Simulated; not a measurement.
# CH2Ga (doublet): PBE, r2SCAN, PBE0, B3LYP, wB97M-V, B2PLYP, RPA-PBE over vertical spin and charge gaps, cc-pVDZ

Aim: run CH2Ga (doublet) with these functionals over vertical spin and charge gaps, and hold them against the top wave-function level at the same points.

Program: an electronic-structure code, Gaussian basis. Level of theory: cc-pVDZ, all electrons in the functionals, frozen cores in the correlation of double hybrids and RPA. These are calculated values, not measurements.

Plan: PBE, r2SCAN, PBE0, B3LYP, wB97M-V, B2PLYP, RPA-PBE, at charge 0, doublet; charge 0, quartet; charge 1, singlet; charge 1, triplet.

9 further runs of the same task are left out: 4 for a known fault of the program, 5 set aside as unsound or not needed.

## (1) The system

The geometry is a PBE0/def2-TZVP stationary point (not a proven minimum). No spin-orbit coupling is included. The filled d shell of Ga may be among the frozen orbitals whatever the setting's name suggests; the logs give the count.

4 atoms, charge 0, spin multiplicity 2.

Atoms are counted from 1 here; the program's logs count them from 0.

Bond lengths: C1–Ga2 1.974 Å, Ga2–H3 1.564 Å, Ga2–H4 1.566 Å. Angles: C1–Ga2–H3 118.1°, C1–Ga2–H4 117.3°, H3–Ga2–H4 124.6°.

No dispersion term is added; wB97M-V holds VV10 nonlocal correlation. B3LYP takes the VWN-RPA correlation.

The geometry shown and the zero of energy belong to the point charge 0, doublet. The yardstick, RCCSDTQ, and other wave-function levels (R restricted, U unrestricted, valence and pair active spaces) come from earlier runs.

## (2) PBE, charge 0, doublet

File in.yaml:

```yaml
crystal:
  periodic: [false, false, false]
  atoms:
    - {symbol: C, position_ang: [0.000000, 0.001437, 1.708594]}
    - {symbol: Ga, position_ang: [0.000000, -0.000051, -0.265616]}
    - {symbol: H, position_ang: [0.000000, 1.379029, -1.003372]}
    - {symbol: H, position_ang: [0.000000, -1.392627, -0.982695]}
basis:
  gaussian: {orbitals: cc-pVDZ}
magnetization: {spin_polarized: true, initial_magnetization: 1}
hamiltonian: {xc: {name: PBE}}
output: {orbitals: {seedname: orbitals}}
```

Launch:

```
dft run in.yaml --threads 1 --pin off --events-out ev --progress --plain --max-ram 4096MiB --backend cpu
```

Output, cut to the lines that bear on the results:

```text
Functional definition: PBE
  name "PBE"
  cite "Perdew, Burke & Ernzerhof, Phys. Rev. Lett. 77, 3865 (1996) doi:10.1103/PhysRevLett.77.3865"
  parent pbe
[...]
674 factors; their error is unknown
[...]
mean field -53430.79534612 eV, -1963.5455122760 hartree, gradient 6.1e-6 eV, S^2 1.311084; 15 other end points of the search recorded, 0 dependent functions left out
reference -53430.79538173 eV, -1963.5455135848 hartree; 20, 19 occupied and 31, 32 virtual orbitals, 674 factors
Total energy: -53430.79538173 eV, -1963.5455135848 hartree
```

Wall time 7 s (1 thread of AMD EPYC 7R13, shared host).

From the report: ⟨S²⟩ of the determinant 1.311 (pure doublet: 0.75). The determinant is far from a pure spin state, so its energy mixes those of several spin states (harmless only where they are near-degenerate, as at dissociation).

## (3) PBE, charge 0, quartet

in.yaml: that of step 2 with these lines changed.

```diff
@@ -9,3 +9,3 @@
   gaussian: {orbitals: cc-pVDZ}
-magnetization: {spin_polarized: true, initial_magnetization: 1}
+magnetization: {spin_polarized: true, initial_magnetization: 3}
 hamiltonian: {xc: {name: PBE}}
```

The command is unchanged.

Output, cut to the lines that bear on the results:

```text
Functional definition: PBE
  name "PBE"
  cite "Perdew, Burke & Ernzerhof, Phys. Rev. Lett. 77, 3865 (1996) doi:10.1103/PhysRevLett.77.3865"
  parent pbe
[...]
674 factors; their error is unknown
[...]
mean field -53430.95930430 eV, -1963.5515376281 hartree, gradient 1.1e-5 eV, S^2 3.752126; 0 other end points of the search recorded, 0 dependent functions left out
reference -53430.95934091 eV, -1963.5515389735 hartree; 21, 18 occupied and 30, 33 virtual orbitals, 674 factors
Total energy: -53430.95934091 eV, -1963.5515389735 hartree
```

Wall time 1 s (1 thread of AMD EPYC 7R13, shared host).

From the report: ⟨S²⟩ of the determinant 3.752 (pure quartet: 3.75).

From charge 0, doublet: -15.8 kJ/mol.

## (4) PBE, charge 1, singlet

in.yaml: that of step 3 with these lines changed.

```diff
@@ -9,3 +9,4 @@
   gaussian: {orbitals: cc-pVDZ}
-magnetization: {spin_polarized: true, initial_magnetization: 3}
+total_charge: 1
+magnetization: {spin_polarized: true, initial_magnetization: 0}
 hamiltonian: {xc: {name: PBE}}
```

Launched as before.

Output, cut to the lines that bear on the results:

```text
Functional definition: PBE
  name "PBE"
  cite "Perdew, Burke & Ernzerhof, Phys. Rev. Lett. 77, 3865 (1996) doi:10.1103/PhysRevLett.77.3865"
  parent pbe
[...]
674 factors; their error is unknown
[...]
mean field -53421.55572867 eV, -1963.2059625974 hartree, gradient 2.0e-5 eV, S^2 0.881627; 13 other end points of the search recorded, 0 dependent functions left out
reference -53421.55576512 eV, -1963.2059639370 hartree; 19, 19 occupied and 32, 32 virtual orbitals, 674 factors
Total energy: -53421.55576512 eV, -1963.2059639370 hartree
```

It took 10 s on 1 thread of AMD EPYC 7R13, shared host.

From the report: ⟨S²⟩ of the determinant 0.882 (pure singlet: 0.00). The determinant is far from a pure spin state, so its energy mixes those of several spin states (harmless only where they are near-degenerate, as at dissociation).

From charge 0, doublet: +891.5 kJ/mol.

## (5) PBE, charge 1, triplet

in.yaml: that of step 4 with these lines changed.

```diff
@@ -10,3 +10,3 @@
 total_charge: 1
-magnetization: {spin_polarized: true, initial_magnetization: 0}
+magnetization: {spin_polarized: true, initial_magnetization: 2}
 hamiltonian: {xc: {name: PBE}}
```

The command is unchanged.

Output, cut to the lines that bear on the results:

```text
Functional definition: PBE
  name "PBE"
  cite "Perdew, Burke & Ernzerhof, Phys. Rev. Lett. 77, 3865 (1996) doi:10.1103/PhysRevLett.77.3865"
  parent pbe
[...]
674 factors; their error is unknown
[...]
mean field -53421.80813373 eV, -1963.2152383126 hartree, gradient 2.6e-5 eV, S^2 2.045435; 8 other end points of the search recorded, 0 dependent functions left out
reference -53421.80817071 eV, -1963.2152396713 hartree; 20, 18 occupied and 31, 33 virtual orbitals, 674 factors
Total energy: -53421.80817071 eV, -1963.2152396713 hartree
```

It took 3.1 s on 1 thread of AMD EPYC 7R13, shared host.

From the report: ⟨S²⟩ of the determinant 2.045 (pure triplet: 2.00).

From charge 0, doublet: +867.1 kJ/mol.

## (6) r2SCAN, charge 0, doublet

in.yaml: that of step 5 with these lines changed.

```diff
@@ -9,5 +9,4 @@
   gaussian: {orbitals: cc-pVDZ}
-total_charge: 1
-magnetization: {spin_polarized: true, initial_magnetization: 2}
-hamiltonian: {xc: {name: PBE}}
-output: {orbitals: {seedname: orbitals}}
+magnetization: {spin_polarized: true, initial_magnetization: 1}
+hamiltonian: {xc: {name: r2SCAN}}
+output: {forces: true}
```

The command is unchanged.

Output:

```text
Functional definition: r2SCAN
  name "r2SCAN"
  cite "Furness, Kaplan, Ning, Perdew & Sun, J. Phys. Chem. Lett. 11, 8208 (2020) doi:10.1021/acs.jpclett.0c02405"
  cite "Furness, Kaplan, Ning, Perdew & Sun, J. Phys. Chem. Lett. 11, 9248 (2020) doi:10.1021/acs.jpclett.0c03077"
  parent r2scan
  parameter k0 = 0.174
  parameter k1 = 0.065
  parameter a1 = 4.9479
  exchange = r2scan_x(k0 = k0, k1 = k1, a1 = a1)
  correlation = r2scan_c
674 factors; their error is unknown
mean field evaluation 1: about -53438.2831 eV, gradient 1.2e1 eV
mean field evaluation 2: about -53437.8046 eV, gradient 1.4e1 eV
mean field evaluation 4: about -53439.1354 eV, gradient 9.3e-1 eV
mean field evaluation 8: about -53439.1258 eV, gradient 5.4e-2 eV
mean field evaluation 16: about -53439.4341 eV, gradient 4.9e-1 eV
mean field evaluation 32: about -53439.1409 eV, gradient 3.0e-1 eV
mean field evaluation 64: about -53439.4481 eV, gradient 9.3e-6 eV
mean field -53439.44808409 eV, -1963.8634945313 hartree, gradient 9.3e-6 eV, S^2 1.441155; 5 other end points of the search recorded, 0 dependent functions left out
the calculation of the forces begins
reference -53439.44809709 eV, -1963.8634950093 hartree; 20, 19 occupied and 31, 32 virtual orbitals, 674 factors
Total energy: -53439.44809709 eV, -1963.8634950093 hartree
Atom 0 at     0.000000     0.001437     1.708594 Å, force     0.000000    -0.001176    -0.080375 eV/Å
Atom 1 at     0.000000    -0.000051    -0.265616 Å, force    -0.000000     0.012363     0.060162 eV/Å
Atom 2 at     0.000000     1.379029    -1.003372 Å, force     0.000000    -0.043285     0.012578 eV/Å
Atom 3 at     0.000000    -1.392627    -0.982695 Å, force     0.000000     0.032098     0.007636 eV/Å
Dipole moment:    -0.000000    -0.012937    -0.270138 e Å
```

Wall time 12 s (1 thread of AMD EPYC 7R13, shared host).

From the report: ⟨S²⟩ of the determinant 1.441 (pure doublet: 0.75). The determinant is far from a pure spin state, so its energy mixes those of several spin states (harmless only where they are near-degenerate, as at dissociation).

## (7) r2SCAN, charge 0, quartet

in.yaml: that of step 6 with these lines changed.

```diff
@@ -9,4 +9,3 @@
   gaussian: {orbitals: cc-pVDZ}
-magnetization: {spin_polarized: true, initial_magnetization: 1}
+magnetization: {spin_polarized: true, initial_magnetization: 3}
 hamiltonian: {xc: {name: r2SCAN}}
-output: {forces: true}
```

The command is unchanged.

Output, cut to the lines that bear on the results:

```text
Functional definition: r2SCAN
  name "r2SCAN"
  cite "Furness, Kaplan, Ning, Perdew & Sun, J. Phys. Chem. Lett. 11, 8208 (2020) doi:10.1021/acs.jpclett.0c02405"
  cite "Furness, Kaplan, Ning, Perdew & Sun, J. Phys. Chem. Lett. 11, 9248 (2020) doi:10.1021/acs.jpclett.0c03077"
  parent r2scan
[...]
674 factors; their error is unknown
[...]
mean field -53439.76152294 eV, -1963.8750131965 hartree, gradient 8.4e-5 eV, S^2 3.754098; 0 other end points of the search recorded, 0 dependent functions left out
reference -53439.76153606 eV, -1963.8750136789 hartree; 21, 18 occupied and 30, 33 virtual orbitals, 674 factors
Total energy: -53439.76153606 eV, -1963.8750136789 hartree
```

Run time: 2.4 s. Hardware: 1 thread of AMD EPYC 7R13, shared host.

From the report: ⟨S²⟩ of the determinant 3.754 (pure quartet: 3.75).

From charge 0, doublet: -30.2 kJ/mol.

## (8) r2SCAN, charge 1, singlet

in.yaml: that of step 7 with these lines changed.

```diff
@@ -9,3 +9,4 @@
   gaussian: {orbitals: cc-pVDZ}
-magnetization: {spin_polarized: true, initial_magnetization: 3}
+total_charge: 1
+magnetization: {spin_polarized: true, initial_magnetization: 0}
 hamiltonian: {xc: {name: r2SCAN}}
```

Launched as before.

Output, cut to the lines that bear on the results:

```text
Functional definition: r2SCAN
  name "r2SCAN"
  cite "Furness, Kaplan, Ning, Perdew & Sun, J. Phys. Chem. Lett. 11, 8208 (2020) doi:10.1021/acs.jpclett.0c02405"
  cite "Furness, Kaplan, Ning, Perdew & Sun, J. Phys. Chem. Lett. 11, 9248 (2020) doi:10.1021/acs.jpclett.0c03077"
  parent r2scan
[...]
674 factors; their error is unknown
[...]
mean field -53430.01420169 eV, -1963.5168057479 hartree, gradient 9.1e-6 eV, S^2 0.909269; 13 other end points of the search recorded, 0 dependent functions left out
reference -53430.01421399 eV, -1963.5168061997 hartree; 19, 19 occupied and 32, 32 virtual orbitals, 674 factors
Total energy: -53430.01421399 eV, -1963.5168061997 hartree
```

Run time: 27 s. Hardware: 1 thread of AMD EPYC 7R13, shared host.

From the report: ⟨S²⟩ of the determinant 0.909 (pure singlet: 0.00). The determinant is far from a pure spin state, so its energy mixes those of several spin states (harmless only where they are near-degenerate, as at dissociation).

From charge 0, doublet: +910.2 kJ/mol.

## (9) r2SCAN, charge 1, triplet

in.yaml: that of step 8 with these lines changed.

```diff
@@ -10,3 +10,3 @@
 total_charge: 1
-magnetization: {spin_polarized: true, initial_magnetization: 0}
+magnetization: {spin_polarized: true, initial_magnetization: 2}
 hamiltonian: {xc: {name: r2SCAN}}
```

Launched as before.

Output, cut to the lines that bear on the results:

```text
Functional definition: r2SCAN
  name "r2SCAN"
  cite "Furness, Kaplan, Ning, Perdew & Sun, J. Phys. Chem. Lett. 11, 8208 (2020) doi:10.1021/acs.jpclett.0c02405"
  cite "Furness, Kaplan, Ning, Perdew & Sun, J. Phys. Chem. Lett. 11, 9248 (2020) doi:10.1021/acs.jpclett.0c03077"
  parent r2scan
[...]
674 factors; their error is unknown
[...]
mean field -53430.38338916 eV, -1963.5303731370 hartree, gradient 1.3e-5 eV, S^2 2.040169; 6 other end points of the search recorded, 0 dependent functions left out
reference -53430.38340159 eV, -1963.5303735937 hartree; 20, 18 occupied and 31, 33 virtual orbitals, 674 factors
Total energy: -53430.38340159 eV, -1963.5303735937 hartree
```

Run time: 6.5 s. Hardware: 1 thread of AMD EPYC 7R13, shared host.

From the report: ⟨S²⟩ of the determinant 2.040 (pure triplet: 2.00).

From charge 0, doublet: +874.6 kJ/mol.

## (10) PBE0, charge 0, doublet

in.yaml: that of step 9 with these lines changed.

```diff
@@ -9,4 +9,4 @@
   gaussian: {orbitals: cc-pVDZ}
-total_charge: 1
-magnetization: {spin_polarized: true, initial_magnetization: 2}
-hamiltonian: {xc: {name: r2SCAN}}
+magnetization: {spin_polarized: true, initial_magnetization: 1}
+hamiltonian: {xc: {name: PBE0}}
+output: {forces: true, orbitals: {seedname: orbitals}}
```

Launched as before.

Output:

```text
Functional definition: PBE0
  name "PBE0"
  cite "Adamo & Barone, J. Chem. Phys. 110, 6158 (1999) doi:10.1063/1.478522"
  cite "Perdew, Burke & Ernzerhof, Phys. Rev. Lett. 77, 3865 (1996) doi:10.1103/PhysRevLett.77.3865"
  parent pbe
  parameter a = 0.25
  parameter kappa = 0.804
  parameter beta = 0.06672455060314922
  exchange = (1 - a)*pbe_x(kappa = kappa, mu = beta*pi^2/3) + a*exact_x
  correlation = pbe_c(beta = beta)
541 factors; integrals over basis functions are off by at most 7.6e-4 eV
mean field evaluation 1: about -53431.3682 eV, gradient 9.3e0 eV
mean field evaluation 2: about -53431.5033 eV, gradient 7.5e0 eV
mean field evaluation 4: about -53431.8768 eV, gradient 3.6e-1 eV
mean field evaluation 8: about -53431.8942 eV, gradient 1.7e-2 eV
mean field evaluation 16: about -53431.8942 eV, gradient 1.3e-4 eV
mean field evaluation 32: about -53432.0309 eV, gradient 4.4e-1 eV
mean field -53432.10398007 eV, -1963.5936036867 hartree, gradient 2.4e-6 eV, S^2 1.360688; 4 other end points of the search recorded, 0 dependent functions left out
the calculation of the forces begins
reference -53432.10400610 eV, -1963.5936046432 hartree; 20, 19 occupied and 31, 32 virtual orbitals, 541 factors
Total energy: -53432.10400610 eV, -1963.5936046432 hartree
Atom 0 at     0.000000     0.001437     1.708594 Å, force     0.000000    -0.002055     0.075376 eV/Å
Atom 1 at     0.000000    -0.000051    -0.265616 Å, force    -0.000000     0.004256    -0.023950 eV/Å
Atom 2 at     0.000000     1.379029    -1.003372 Å, force     0.000000     0.038134    -0.027057 eV/Å
Atom 3 at     0.000000    -1.392627    -0.982695 Å, force     0.000000    -0.040334    -0.024369 eV/Å
Dipole moment:    -0.000000    -0.007493    -0.275504 e Å
```

Run time: 5 s. Hardware: 1 thread of AMD EPYC 7R13, shared host.

From the report: ⟨S²⟩ of the determinant 1.361 (pure doublet: 0.75). The determinant is far from a pure spin state, so its energy mixes those of several spin states (harmless only where they are near-degenerate, as at dissociation).

## (11) PBE0, charge 0, quartet

in.yaml: that of step 10 with these lines changed.

```diff
@@ -9,4 +9,4 @@
   gaussian: {orbitals: cc-pVDZ}
-magnetization: {spin_polarized: true, initial_magnetization: 1}
+magnetization: {spin_polarized: true, initial_magnetization: 3}
 hamiltonian: {xc: {name: PBE0}}
-output: {forces: true, orbitals: {seedname: orbitals}}
+output: {orbitals: {seedname: orbitals}}
```

Launched as before.

Output, cut to the lines that bear on the results:

```text
Functional definition: PBE0
  name "PBE0"
  cite "Adamo & Barone, J. Chem. Phys. 110, 6158 (1999) doi:10.1063/1.478522"
  cite "Perdew, Burke & Ernzerhof, Phys. Rev. Lett. 77, 3865 (1996) doi:10.1103/PhysRevLett.77.3865"
  parent pbe
[...]
541 factors; integrals over basis functions are off by at most 7.6e-4 eV
[...]
mean field -53432.36032638 eV, -1963.6030242396 hartree, gradient 7.9e-5 eV, S^2 3.752366; 0 other end points of the search recorded, 0 dependent functions left out
reference -53432.36035304 eV, -1963.6030252194 hartree; 21, 18 occupied and 30, 33 virtual orbitals, 541 factors
Total energy: -53432.36035304 eV, -1963.6030252194 hartree
```

It took 1.4 s on 1 thread of AMD EPYC 7R13, shared host.

From the report: ⟨S²⟩ of the determinant 3.752 (pure quartet: 3.75).

From charge 0, doublet: -24.7 kJ/mol.

Orbitals, density, ELF and potential are computed afterwards from the orbital file.

Frontier orbitals at PBE0/cc-pVDZ (alpha spin), with the share of their density that lies nearest to each atom:

```csv
orbital,energy (eV),lies on
HOMO-1,-7.33,C1 86 %; Ga2 12 %
HOMO,-6.83,"C1 84 %; H3, H4 about 7 % each"
LUMO,-1.40,"Ga2 49 %; H3, H4 about 17 % each; C1 16 %"
```

ELF in a plane through or near 4 of the atoms.

Ten even steps from '0' (0.00) to '9' (1.00):
```
0000000000000000000000000000
0000000000000000000000000000
0000000001232100000000000000
0000000147999830000000000000
0000001699999951000000000000
0000003899999961000111000000
0000005999999962013444210000
0000004899998632236777531000
0000001367642221368888642000
0000000012226662272127752100
0000000023226662272326752100
0000001478742221368788642000
0000005899998632247777531000
0000006999999951013554210000
0000004999999950001111000000
0000002799999940000000000000
0000000147998710000000000000
0000000000222100000000000000
0000000000000000000000000000
0000000000000000000000000000
```
The map spans 8.9 Å across and 8.0 Å up, centred on the molecule. Atoms in the plane (x, y in Å): C1 (1.8, 0.0), Ga2 (-0.1, 0.0), H3 (-0.9, -1.4), H4 (-0.8, 1.4).

On the surface of density 0.002 e/bohr³ the electrostatic potential runs from -0.50 V near C1 to 2.59 V near Ga2.

The spin density lies nearest to C1 86 %; Ga2 9 %.

[end of part 1 of 3]
